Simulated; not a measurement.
# CdTe: response to strain

CdTe is deformed so: zz strain of -2 %. What stress and forces result, by LAPW, PAW and all-electron datasets made for the crystal?

Program: an electronic-structure code. Level of theory: DFT PBEsol, scalar-relativistic. These are calculated values, not measurements.

### Step 1. Starting point

Symmetry: Cmcm, No. 63, orthorhombic system. Conventional cell: a = 6.131 Å, b = 6.189 Å, c = 6.091 Å, α = 90.00°, β = 90.00°, γ = 90.00°. Around Cd (site symmetry m2m) lie 6 Te at 3.03 to 3.16 Å. Te (site symmetry m2m) is surrounded by 6 Cd at 3.03 to 3.16 Å.

Structure file:

```xyz
4
Lattice="3.0653 -3.0946 0.0000 3.0653 3.0946 0.0000 0.0000 0.0000 6.0907" Properties=species:S:1:pos:R:3 pbc="T T T"
Cd    3.0653    1.3800    4.5680
Cd    3.0653   -1.3800    1.5227
Te    3.0653   -1.6472    4.5680
Te    3.0653    1.6472    1.5227
```

Atoms are numbered in the order of the input: Cd1, Cd2, Te3, Te4.

### Step 2. After the deformation

Space group Cmcm before, Cmcm after.

### Step 3. LAPW, all electrons

File input.yaml:

```yaml
crystal:
  lattice:
    - [3.065291, -3.094609, 0.0]
    - [3.065291, 3.094609, 0.0]
    - [0.0, 0.0, 5.96883896]
  atoms:
    - { symbol: Cd, position: [0.27703, 0.72297, 0.75] }
    - { symbol: Cd, position: [0.72297, 0.27703, 0.25] }
    - { symbol: Te, position: [0.766137, 0.233863, 0.75] }
    - { symbol: Te, position: [0.233863, 0.766137, 0.25] }
kpoints:
  mp_grid: { grid: [9, 9, 6] }
  band_path:
    path:
      - [0.0, 0.0, 0.0]
      - [-0.5, 0.5, 0.0]
      - [-0.4952854913, 0.5047145087, 0.0]
      - [0.4952854913, 0.4952854913, 0.0]
      - [0.0, 0.0, 0.0]
      - [0.0, 0.0, 0.5]
      - [0.4952854913, 0.4952854913, 0.5]
      - [-0.4952854913, 0.5047145087, 0.5]
      - [-0.5, 0.5, 0.5]
    npoints: 5
scf:
  occupations: { method: fermi_dirac, width: 0.05 }
hamiltonian:
  xc: pbesol
  pseudopotentials: { kind: all_electron, lapw: { basis_error: 0.001 } }
output:
  forces: true
  stress: true
  eigenvalues: true
```

Command:

```
$ dft run input.yaml --threads 1 --pin off --max-ram 6144MiB --backend cpu --events-out ev --progress --plain --runs-dir out
```

Output:

```text
LAPW: plane waves up to 7.501 Å⁻¹, error target 1.0e-3 eV per atom; small_component_spin mean_spin; Cd in spheres of 1.516 Å, 20 of its electrons in bands, Dirac shells []; Te in spheres of 1.480 Å, 24 of its electrons in bands, Dirac shells []
Engine: dft
Pseudopotentials: kind: all_electron
Pseudopotential: Cd, LAPW, valence charge 20, Koelling and Harmon's equation, gaussian nucleus
Pseudopotential: Te, LAPW, valence charge 24, Koelling and Harmon's equation, gaussian nucleus
Functional definition: PBEsol
  exchange = pbesol_x
  correlation = pbesol_c
Crystal: 4 atoms, lattice volume = 113.239 Å³
Basis set: ecut = 214.34133274736047 eV, 807 PW (Γ), exchange–correlation at level 2
Bands: 53, of which v1, the nominal top of the filled ones, is band 44 counted from 1 (43 counted from 0)
Symmetry: 8 space group operations
Space group: Cmcm (ITA 63), of the structure as read, at distance tolerance 4.8e-5 Å
k-points: 100 of 486
Non-local potential: Cd, projectors of the file, none
Non-local potential: Te, projectors of the file, none
Initial density: superposition of atomic densities (chi_scale 0.1, normalization cell, long waves kept (reshape's long-wave potential 0.00 eV rms))
Initial wavefunctions: plane waves of lowest kinetic energy (no species holds an atomic orbital)
Functional: x = pbesol(κ = 0.804, μ = 0.12345679012345678), c = pbesol(β = 0.046)
iter 1 solved again at ethr=1.22e-3 eV; its pass at ethr=1.00e-1 eV (dr2=1.07e0 eV) is discarded
SCF iter   1: F=—  HF=-673943.534447 eV  |F-HF|=—  |Δ(HF+E_count)|=         —  Δρ=2.03e-2  dr2=1.07e0  ethr=1.22e-3  ⟨swp⟩=2.1  Hψ=33547  notcnv=0
preconditioner: auto → LDOS  [metal: Δε(μ)=0.032 eV  Ē_g=11.187 eV  σ=0.050 eV  W_gap=0.16  n_scr=36 (ndim 8)  ℏωp=20.9 eV  f_vac=0.042  D(μ)=1.33/eV (n_scr^D=6)  β→1.0]
iter 2 solved again at ethr=4.40e-5 eV; its pass at ethr=1.22e-3 eV (dr2=3.87e-2 eV) is discarded
SCF iter   2: F=—  HF=-673943.102873 eV  |F-HF|=—  |Δ(HF+E_count)|=   4.32e-1  Δρ=3.99e-3  dr2=3.88e-2  ethr=4.40e-5  ⟨swp⟩=2.0  Hψ=27343  notcnv=0
SCF iter   3: F=—  HF=-673943.037820 eV  |F-HF|=—  |Δ(HF+E_count)|=   6.51e-2  Δρ=5.50e-4  dr2=3.16e-4  ethr=4.40e-5  ⟨swp⟩=3.0  Hψ=17202  notcnv=0
SCF iter   4: F=—  HF=-673943.021263 eV  |F-HF|=—  |Δ(HF+E_count)|=   1.66e-2  Δρ=3.16e-4  dr2=6.64e-5  ethr=3.59e-7  ⟨swp⟩=3.0  Hψ=17136  notcnv=0
SCF iter   5: F=—  HF=-673943.021270 eV  |F-HF|=—  |Δ(HF+E_count)|=   6.94e-6  Δρ=7.68e-5  dr2=5.42e-6  ethr=7.55e-8  ⟨swp⟩=2.2  Hψ=15451  notcnv=0
SCF iter   6: F=—  HF=-673943.021260 eV  |F-HF|=—  |Δ(HF+E_count)|=   9.62e-6  Δρ=2.66e-5  dr2=4.59e-7  ethr=6.16e-9  ⟨swp⟩=2.6  Hψ=15520  notcnv=0
SCF iter   7: F=-673943.021261 eV  HF=-673943.021261 eV  |F-HF|=1.37e-8  |Δ(HF+E_count)|=   4.67e-7  Δρ=5.43e-6  dr2=2.74e-8  ethr=5.21e-10  ⟨swp⟩=3.0  Hψ=16029  notcnv=0
SCF 1 converged in 7 iterations: F = -673943.021261 eV  dr2 = 2.74e-8
NSCF: frozen V_eff on 41 k-points
SCF converged after 7 iterations
Free energy (F): -673943.021261 eV
Harris-Foulkes:  -673943.021261 eV  (|F-HF|=1.37e-8)
Internal energy: -673943.003280 eV  (E = F + TS)
E sigma→0 (E₀):  -673943.012271 eV
Entropy (-TS):   -0.017981 eV (-4.495 meV/atom)
Fermi energy:    11.603733 eV
--- Per-component energies (eV) ---
  E_band       = -3041.572289
  E_kinetic    = 709089.273121
  E_xc         = -17699.498686
  E_electrostatic = -1365332.777716  (all electrons and nuclei)
  E_smearing   = -0.017981  (= −TS)
  E_closure    = 0.000000  (closes the sum)
  E_atoms      = -673932.607226  (free atoms, spherical and without spin; not in F)
  Σ components = -673943.021261   (vs F -673943.021261, Δ=0.00e0)
  Basis errors (estimates in eV, not in F): energy 3.5e-4 per atom: plane waves 3.3e-4 (1.8e-4 summed), levels above the bands 4.9e-65, relativity 9.6e-9, radial functions 1.8e-5, core shells 3.7e-8; eigenvalues (radial functions only) 2.4e-6; not estimated: angular momenta, meshes, grids; target (lapw.basis_error) 1.0e-3; muffin-tin radii Cd 1.516 Å, Te 1.480 Å
--- Forces (eV/Å), atoms counted from 1 ---
  atom   1  Cd    -0.00000000     0.02054974     0.00000000
  atom   2  Cd     0.00000000    -0.02054974    -0.00000000
  atom   3  Te     0.00000000     0.03704335     0.00000000
  atom   4  Te    -0.00000000    -0.03704335    -0.00000000
  max |Σ_I F_I| component: 6.94e-18 eV/Å
--- Stress (GPa, compression-positive) ---
       -2.797741       0.000000      -0.000000
        0.000000      -2.720969       0.000000
       -0.000000       0.000000      -1.369184
  P = ⅓ Tr σ = -2.2960 GPa (-22.960 kbar)
--- Band table (eV; the first three rows and the last of 100) ---
  k-point 0: bands = ["-146.9779", "-146.9779", "-97.0880", "-97.0880", "-97.0785", "-97.0785", "-97.0747", "-97.0747", "-90.5527", "-90.5527", "-51.6484", "-51.6481", "-51.6462", "-51.6461", "-51.6454", "-51.6452", "-24.5323", "-24.5316", "-24.5235", "-24.5214", "-24.5202", "-24.5180", "-24.5155", "-24.5145", "-24.5115", "-24.5108", "-0.0247", "0.8663", "3.3652", "3.3692", "3.3927", "3.4034", "3.4124", "3.4344", "3.4414", "3.5382", "3.5406", "4.2287", "7.4884", "9.4532", "9.4868", "10.2103", "11.0792", "11.1766", "11.2846", "11.9051", "15.7312", "18.5380", "18.6800", "18.8198", "19.0548", "19.1870", "19.7941"]
  k-point 1: bands = ["-146.9779", "-146.9779", "-97.0880", "-97.0880", "-97.0785", "-97.0785", "-97.0747", "-97.0747", "-90.5527", "-90.5527", "-51.6484", "-51.6481", "-51.6462", "-51.6461", "-51.6454", "-51.6453", "-24.5322", "-24.5316", "-24.5234", "-24.5215", "-24.5201", "-24.5181", "-24.5154", "-24.5146", "-24.5114", "-24.5109", "0.0559", "0.8476", "3.3384", "3.3673", "3.3931", "3.4059", "3.4204", "3.4282", "3.4422", "3.5282", "3.5320", "3.9813", "7.7101", "9.5573", "9.5921", "10.1942", "10.5970", "11.0466", "11.1598", "13.0474", "15.8235", "18.0961", "18.2797", "18.3096", "18.4434", "19.7079", "19.8700"]
  k-point 2: bands = ["-146.9779", "-146.9779", "-97.0880", "-97.0880", "-97.0785", "-97.0785", "-97.0747", "-97.0747", "-90.5527", "-90.5527", "-51.6484", "-51.6482", "-51.6462", "-51.6461", "-51.6454", "-51.6453", "-24.5319", "-24.5316", "-24.5230", "-24.5219", "-24.5197", "-24.5186", "-24.5152", "-24.5148", "-24.5113", "-24.5110", "0.2731", "0.7563", "3.2818", "3.3757", "3.3992", "3.4091", "3.4117", "3.4416", "3.4495", "3.5026", "3.5064", "3.5576", "8.1332", "9.2879", "9.8480", "9.8891", "10.7040", "10.7600", "11.7818", "14.3350", "16.1027", "16.5598", "17.2433", "18.1908", "18.4914", "19.3722", "19.4655"]
  k-point 99: bands = ["-146.9779", "-146.9779", "-97.0880", "-97.0880", "-97.0785", "-97.0785", "-97.0747", "-97.0747", "-90.5527", "-90.5527", "-51.6483", "-51.6483", "-51.6462", "-51.6462", "-51.6454", "-51.6454", "-24.5310", "-24.5310", "-24.5227", "-24.5227", "-24.5194", "-24.5194", "-24.5155", "-24.5155", "-24.5093", "-24.5093", "0.9904", "0.9904", "3.2669", "3.2669", "3.4210", "3.4210", "3.4221", "3.4221", "3.5422", "3.5422", "3.9486", "3.9486", "7.7409", "7.7409", "8.5058", "8.5058", "8.9557", "8.9557", "14.2155", "14.2155", "16.3963", "16.3963", "18.3464", "18.3464", "18.4973", "18.4973", "21.3617"]
```

It took 2.2 min on 1 thread of Arm Neoverse V1, shared host; peak memory 0.92 GiB.

This run gives: pressure -2.30 GPa; no gap; largest force 0.037 eV/Å.

### Step 4. PAW on the default files

File input.yaml:

```yaml
crystal:
  lattice:
    - [3.065291, -3.094609, 0.0]
    - [3.065291, 3.094609, 0.0]
    - [0.0, 0.0, 5.96883896]
  atoms:
    - { symbol: Cd, position: [0.27703, 0.72297, 0.75] }
    - { symbol: Cd, position: [0.72297, 0.27703, 0.25] }
    - { symbol: Te, position: [0.766137, 0.233863, 0.75] }
    - { symbol: Te, position: [0.233863, 0.766137, 0.25] }
kpoints:
  mp_grid: { grid: [9, 9, 6] }
scf:
  occupations: { method: fermi_dirac, width: 0.05 }
hamiltonian:
  xc: pbesol
  pseudopotentials: { kind: paw }
output:
  forces: true
  stress: true
  eigenvalues: true
  efg: { contact_densities: true }
  write_density: true
  write_potential: true
  elf: true
  volumetric_format: npy
```

Command:

```
$ dft run input.yaml --threads 1 --pin off --max-ram 6144MiB --backend cpu --events-out ev --progress --plain --runs-dir out
```

Output:

```text
Cd, Te: output.efg is read without spin–orbit coupling, which moves field gradients at and beside such atoms by some per cent and up to a factor of two; PAW files take it under magnetization.noncollinear and magnetization.spin_orbit
[... 1 set-up line as earlier in the session ...]
Pseudopotentials: kind: paw
Pseudopotential: Cd, paw, valence charge 20, recommended cutoff 420 eV (normal)
Pseudopotential: Te, paw, valence charge 16, recommended cutoff 420 eV (normal)
[... 3 set-up lines as earlier in the session ...]
Crystal: 4 atoms, lattice volume = 113.239 Å³
Basis set: ecut = 420 eV, 2199 PW (Γ), exchange–correlation on 60×60×80 points (8 copies of the dense FFT grid, shifted against one another)
Bands: 44, of which v1, the nominal top of the filled ones, is band 36 counted from 1 (35 counted from 0)
[... 2 set-up lines as earlier in the session ...]
k-points: 100 of 486
Non-local potential: Cd, projectors of the file, l = 0: 3, l = 1: 2, l = 2: 2, l = 3: 1
Non-local potential: Te, projectors of the file, l = 0: 2, l = 1: 2, l = 2: 2, l = 3: 2
PAW form: soft (Blöchl's): semilocal exchange-correlation on the pseudo side does not see the compensation charge
PAW frozen core: Cd, regenerated for the run's functional, and the local potential with it (the file was generated under x = pbe(κ = 0.804, μ = 0.2195149727645171), c = pbe(β = 0.06672455060314922))
PAW frozen core: Te, regenerated for the run's functional, and the local potential with it (the file was generated under x = pbe(κ = 0.804, μ = 0.2195149727645171), c = pbe(β = 0.06672455060314922))
PAW one-centre angular grid: Cd, 590 points (default); XC on 64 Gauss nodes
PAW one-centre angular grid: Te, 590 points (default); XC on 64 Gauss nodes
Initial density: superposition of atomic densities (neutral atoms: chi_scale 0, normalization atom), corrected by the library's trained network
Initial wavefunctions: pseudopotential atomic-orbital guess
[... 1 set-up line as earlier in the session ...]
SCF iter   1: F=—  HF=-30172.153071 eV  |F-HF|=—  |Δ(HF+E_count)|=         —  Δρ=4.42e-3  dr2=2.53e-2  ethr=1.77e-3  ⟨swp⟩=7.1  Hψ=17256  notcnv=0  defer=41
preconditioner: auto → LDOS  [metal: Δε(μ)=0.016 eV  Ē_g=11.283 eV  σ=0.050 eV  W_gap=0.08  n_scr=28 (ndim 8)  ℏωp=20.9 eV  f_vac=0.026  D(μ)=2.25/eV (n_scr^D=14)  β→1.0]
SCF iter   2: F=—  HF=-30172.148818 eV  |F-HF|=—  |Δ(HF+E_count)|=   4.25e-3  Δρ=3.91e-3  dr2=1.08e-2  ethr=3.51e-5  ⟨swp⟩=2.0  Hψ=9355  notcnv=0  defer=245
SCF iter   3: F=—  HF=-30172.144729 eV  |F-HF|=—  |Δ(HF+E_count)|=   4.09e-3  Δρ=6.98e-4  dr2=5.16e-4  ethr=1.49e-5  ⟨swp⟩=2.0  Hψ=8049  notcnv=0  defer=245
SCF iter   4: F=—  HF=-30172.144583 eV  |F-HF|=—  |Δ(HF+E_count)|=   1.46e-4  Δρ=9.76e-5  dr2=1.51e-5  ethr=7.17e-7  ⟨swp⟩=2.1  Hψ=6808  notcnv=0  defer=245
SCF iter   5: F=—  HF=-30172.144553 eV  |F-HF|=—  |Δ(HF+E_count)|=   3.01e-5  Δρ=2.53e-5  dr2=3.17e-7  ethr=2.09e-8  ⟨swp⟩=2.0  Hψ=6972  notcnv=0  defer=245
SCF iter   6: F=-30172.144554 eV  HF=-30172.144554 eV  |F-HF|=1.86e-9  |Δ(HF+E_count)|=   5.53e-7  Δρ=3.95e-6  dr2=1.91e-8  ethr=1.39e-10  ⟨swp⟩=14.5  Hψ=32143  notcnv=0
SCF 1 converged in 6 iterations: F = -30172.144554 eV  dr2 = 1.91e-8
SCF converged after 6 iterations
Free energy (F): -30172.144554 eV
Harris-Foulkes:  -30172.144554 eV  (|F-HF|=1.86e-9)
Internal energy: -30172.126569 eV  (E = F + TS)
E sigma→0 (E₀):  -30172.135562 eV
Entropy (-TS):   -0.017985 eV (-4.496 meV/atom)
Fermi energy:    9.963778 eV
--- Per-component energies (eV) ---
  E_band       = -1406.829652
  E_kinetic    = 1370.230028
  E_local      = -9168.082092  (includes V_loc(G=0)·N_el)
  E_nonlocal   = -542.050244
  E_hartree    = 4712.021671
  E_xc         = -596.615199
  E_vxc        = -649.067540  (∫ρ·V_xc dr)
  E_paw        = -17198.247607  (= ΣΔE_a)
  E_vpaw       = -1841.911478  (= ΣTr[D̂ρ^β])
  E_aug_tail   = -0.000366  (compensation charges beyond the density's cutoff)
  E_ewald      = -8750.816310
  E_core_change = 1.433550  (= ΣΔE_core)
  E_smearing   = -0.017985  (= −TS)
  E_closure    = 0.000000  (closes the sum)
  Σ components = -30172.144554   (vs F -30172.144554, Δ=0.00e0)
--- Forces (eV/Å), atoms counted from 1 ---
  atom   1  Cd     0.00000000     0.02054859     0.00000000
  atom   2  Cd    -0.00000000    -0.02054859    -0.00000000
  atom   3  Te     0.00000000     0.03708815    -0.00000000
  atom   4  Te    -0.00000000    -0.03708815     0.00000000
  max |Σ_I F_I| component: 0.00e0 eV/Å
--- Stress (GPa, compression-positive) ---
       -2.809116       0.000000      -0.000000
        0.000000      -2.732427       0.000000
       -0.000000       0.000000      -1.380186
  P = ⅓ Tr σ = -2.3072 GPa (-23.072 kbar)
--- PAW observables at the nuclei: V_zz in 10²¹ V/m², potentials from the cell's mean, atoms counted from 1 ---
  atom   1  Cd V_zz =    -1.536431   η = 0.2739   by run symmetry: allowed
            electrostatic potential = -7706.841760 V   contact ρ = 1034390.428725 e/Å³
  atom   2  Cd V_zz =    -1.536431   η = 0.2739   by run symmetry: allowed
            electrostatic potential = -7706.841760 V   contact ρ = 1034390.428725 e/Å³
  atom   3  Te V_zz =    +3.264313   η = 0.6163   by run symmetry: allowed
            electrostatic potential = -8648.957792 V   contact ρ = 1466659.140298 e/Å³
  atom   4  Te V_zz =    +3.264313   η = 0.6163   by run symmetry: allowed
            electrostatic potential = -8648.957792 V   contact ρ = 1466659.140298 e/Å³
--- Band table (eV; the first three rows and the last of 100) ---
  k-point 0: bands = ["-92.1929", "-92.1928", "-53.2876", "-53.2873", "-53.2851", "-53.2849", "-53.2842", "-53.2840", "-26.1793", "-26.1787", "-26.1705", "-26.1683", "-26.1668", "-26.1645", "-26.1608", "-26.1599", "-26.1570", "-26.1563", "-1.6649", "-0.7737", "1.7282", "1.7321", "1.7557", "1.7663", "1.7753", "1.7975", "1.8045", "1.9012", "1.9036", "2.5908", "5.8484", "7.8137", "7.8474", "8.5703", "9.4392", "9.5371", "9.6453", "10.2644", "14.0924", "16.8990", "17.0412", "17.1812", "17.4142", "17.5464"]
  k-point 1: bands = ["-92.1929", "-92.1928", "-53.2876", "-53.2873", "-53.2850", "-53.2849", "-53.2842", "-53.2841", "-26.1792", "-26.1786", "-26.1703", "-26.1685", "-26.1666", "-26.1647", "-26.1608", "-26.1599", "-26.1569", "-26.1564", "-1.5843", "-0.7925", "1.7012", "1.7304", "1.7561", "1.7689", "1.7833", "1.7913", "1.8053", "1.8911", "1.8950", "2.3434", "6.0701", "7.9178", "7.9527", "8.5540", "8.9571", "9.4070", "9.5204", "11.4067", "14.1847", "16.4576", "16.6400", "16.6697", "16.8039", "18.0678"]
  k-point 2: bands = ["-92.1929", "-92.1928", "-53.2875", "-53.2874", "-53.2850", "-53.2850", "-53.2842", "-53.2841", "-26.1789", "-26.1786", "-26.1699", "-26.1688", "-26.1662", "-26.1651", "-26.1606", "-26.1601", "-26.1568", "-26.1565", "-1.3672", "-0.8839", "1.6444", "1.7388", "1.7622", "1.7721", "1.7748", "1.8045", "1.8125", "1.8655", "1.8693", "1.9199", "6.4931", "7.6477", "8.2085", "8.2498", "9.0644", "9.1206", "10.1419", "12.6940", "14.4639", "14.9202", "15.6046", "16.5506", "16.8514", "17.7311"]
  k-point 99: bands = ["-92.1928", "-92.1928", "-53.2874", "-53.2874", "-53.2851", "-53.2851", "-53.2842", "-53.2842", "-26.1781", "-26.1781", "-26.1696", "-26.1696", "-26.1659", "-26.1659", "-26.1608", "-26.1608", "-26.1548", "-26.1548", "-0.6496", "-0.6496", "1.6296", "1.6296", "1.7839", "1.7839", "1.7850", "1.7850", "1.9053", "1.9053", "2.3111", "2.3111", "6.1011", "6.1011", "6.8662", "6.8662", "7.3161", "7.3161", "12.5748", "12.5748", "14.7567", "14.7567", "16.7065", "16.7065", "16.8571", "16.8571"]
```

It took 38 s on 1 thread of Arm Neoverse V1, shared host; peak memory 0.65 GiB.

Result: pressure -2.31 GPa; no gap; largest force 0.037 eV/Å; Vzz Cd1 -1.54 (η = 0.27), Te3 3.26 (η = 0.62) (10²¹ V/m²).

The fields are shown in the conventional cell of this run's space group, carried over from its grid by interpolation.

Density in a lattice plane of the grid's cell (edges 6.19 and 5.97 Å, at 0.000 of the third edge), which holds Cd and Te.

Ten even steps from ' ' (0.06 e/Å³) to '@' (23.86 e/Å³):
```
                                                
                                                
          ......                ..::::..        
        ::==++--..            ..==##**--..      
      ..--****==..            ::**@@@@++..      
        ::==++--..            ..==##**--..      
          ......                ..::::..        
                                                
                                                
                                                
                                                
                                                
          ..::::..                ......        
        ..--**##==..            ..--++==::      
        ..++@@@@**::            ..==****--..    
        ..--**##==..            ..--++==::      
          ..::::..                ......        
                                                
                                                
                                                
```
Columns run along the first of these edges and rows up along the second, over one cell in 24 and 20 even steps from the bottom left corner. Atoms in the plane (fractional): Cd at (0.72, 0.75), Cd at (0.28, 0.25), Te at (0.23, 0.75), Te at (0.77, 0.25).

ELF in the same plane.

Values, 12 rows by 12 columns:
```
0.24 0.59 0.58 0.55 0.60 0.53 0.18 0.15 0.21 0.23 0.17 0.14
0.49 0.57 0.30 0.14 0.43 0.62 0.26 0.24 0.50 0.57 0.34 0.16
0.55 0.54 0.08 0.13 0.26 0.61 0.26 0.32 0.71 0.86 0.45 0.17
0.49 0.57 0.30 0.14 0.43 0.62 0.26 0.24 0.50 0.57 0.34 0.16
0.24 0.59 0.58 0.55 0.60 0.53 0.18 0.15 0.21 0.23 0.17 0.14
0.09 0.24 0.43 0.42 0.34 0.20 0.10 0.20 0.34 0.42 0.43 0.24
0.24 0.14 0.17 0.23 0.21 0.15 0.18 0.53 0.60 0.55 0.58 0.59
0.49 0.16 0.34 0.57 0.50 0.24 0.26 0.62 0.43 0.14 0.30 0.57
0.55 0.17 0.45 0.86 0.71 0.32 0.26 0.61 0.26 0.13 0.08 0.54
0.49 0.16 0.34 0.57 0.50 0.24 0.26 0.62 0.43 0.14 0.30 0.57
0.24 0.14 0.17 0.23 0.21 0.15 0.18 0.53 0.60 0.55 0.58 0.59
0.09 0.24 0.43 0.42 0.34 0.20 0.10 0.20 0.34 0.42 0.43 0.24
```
Columns run along the first of these edges and rows up along the second, over one cell in 12 and 12 even steps from the bottom left corner. Atoms in the plane (fractional): Cd at (0.72, 0.75), Cd at (0.28, 0.25), Te at (0.23, 0.75), Te at (0.77, 0.25).

Both are smooth fields of the valence electrons: close to the nuclei they are not physical.

The highest ELF values outside the cores: 0.67 on the Te–Cd line, 1.3 Å from Te; 0.66 beside Te, off the lines to its neighbours, 1.3 Å from Te.

(Part 1 of 2 ends here.)
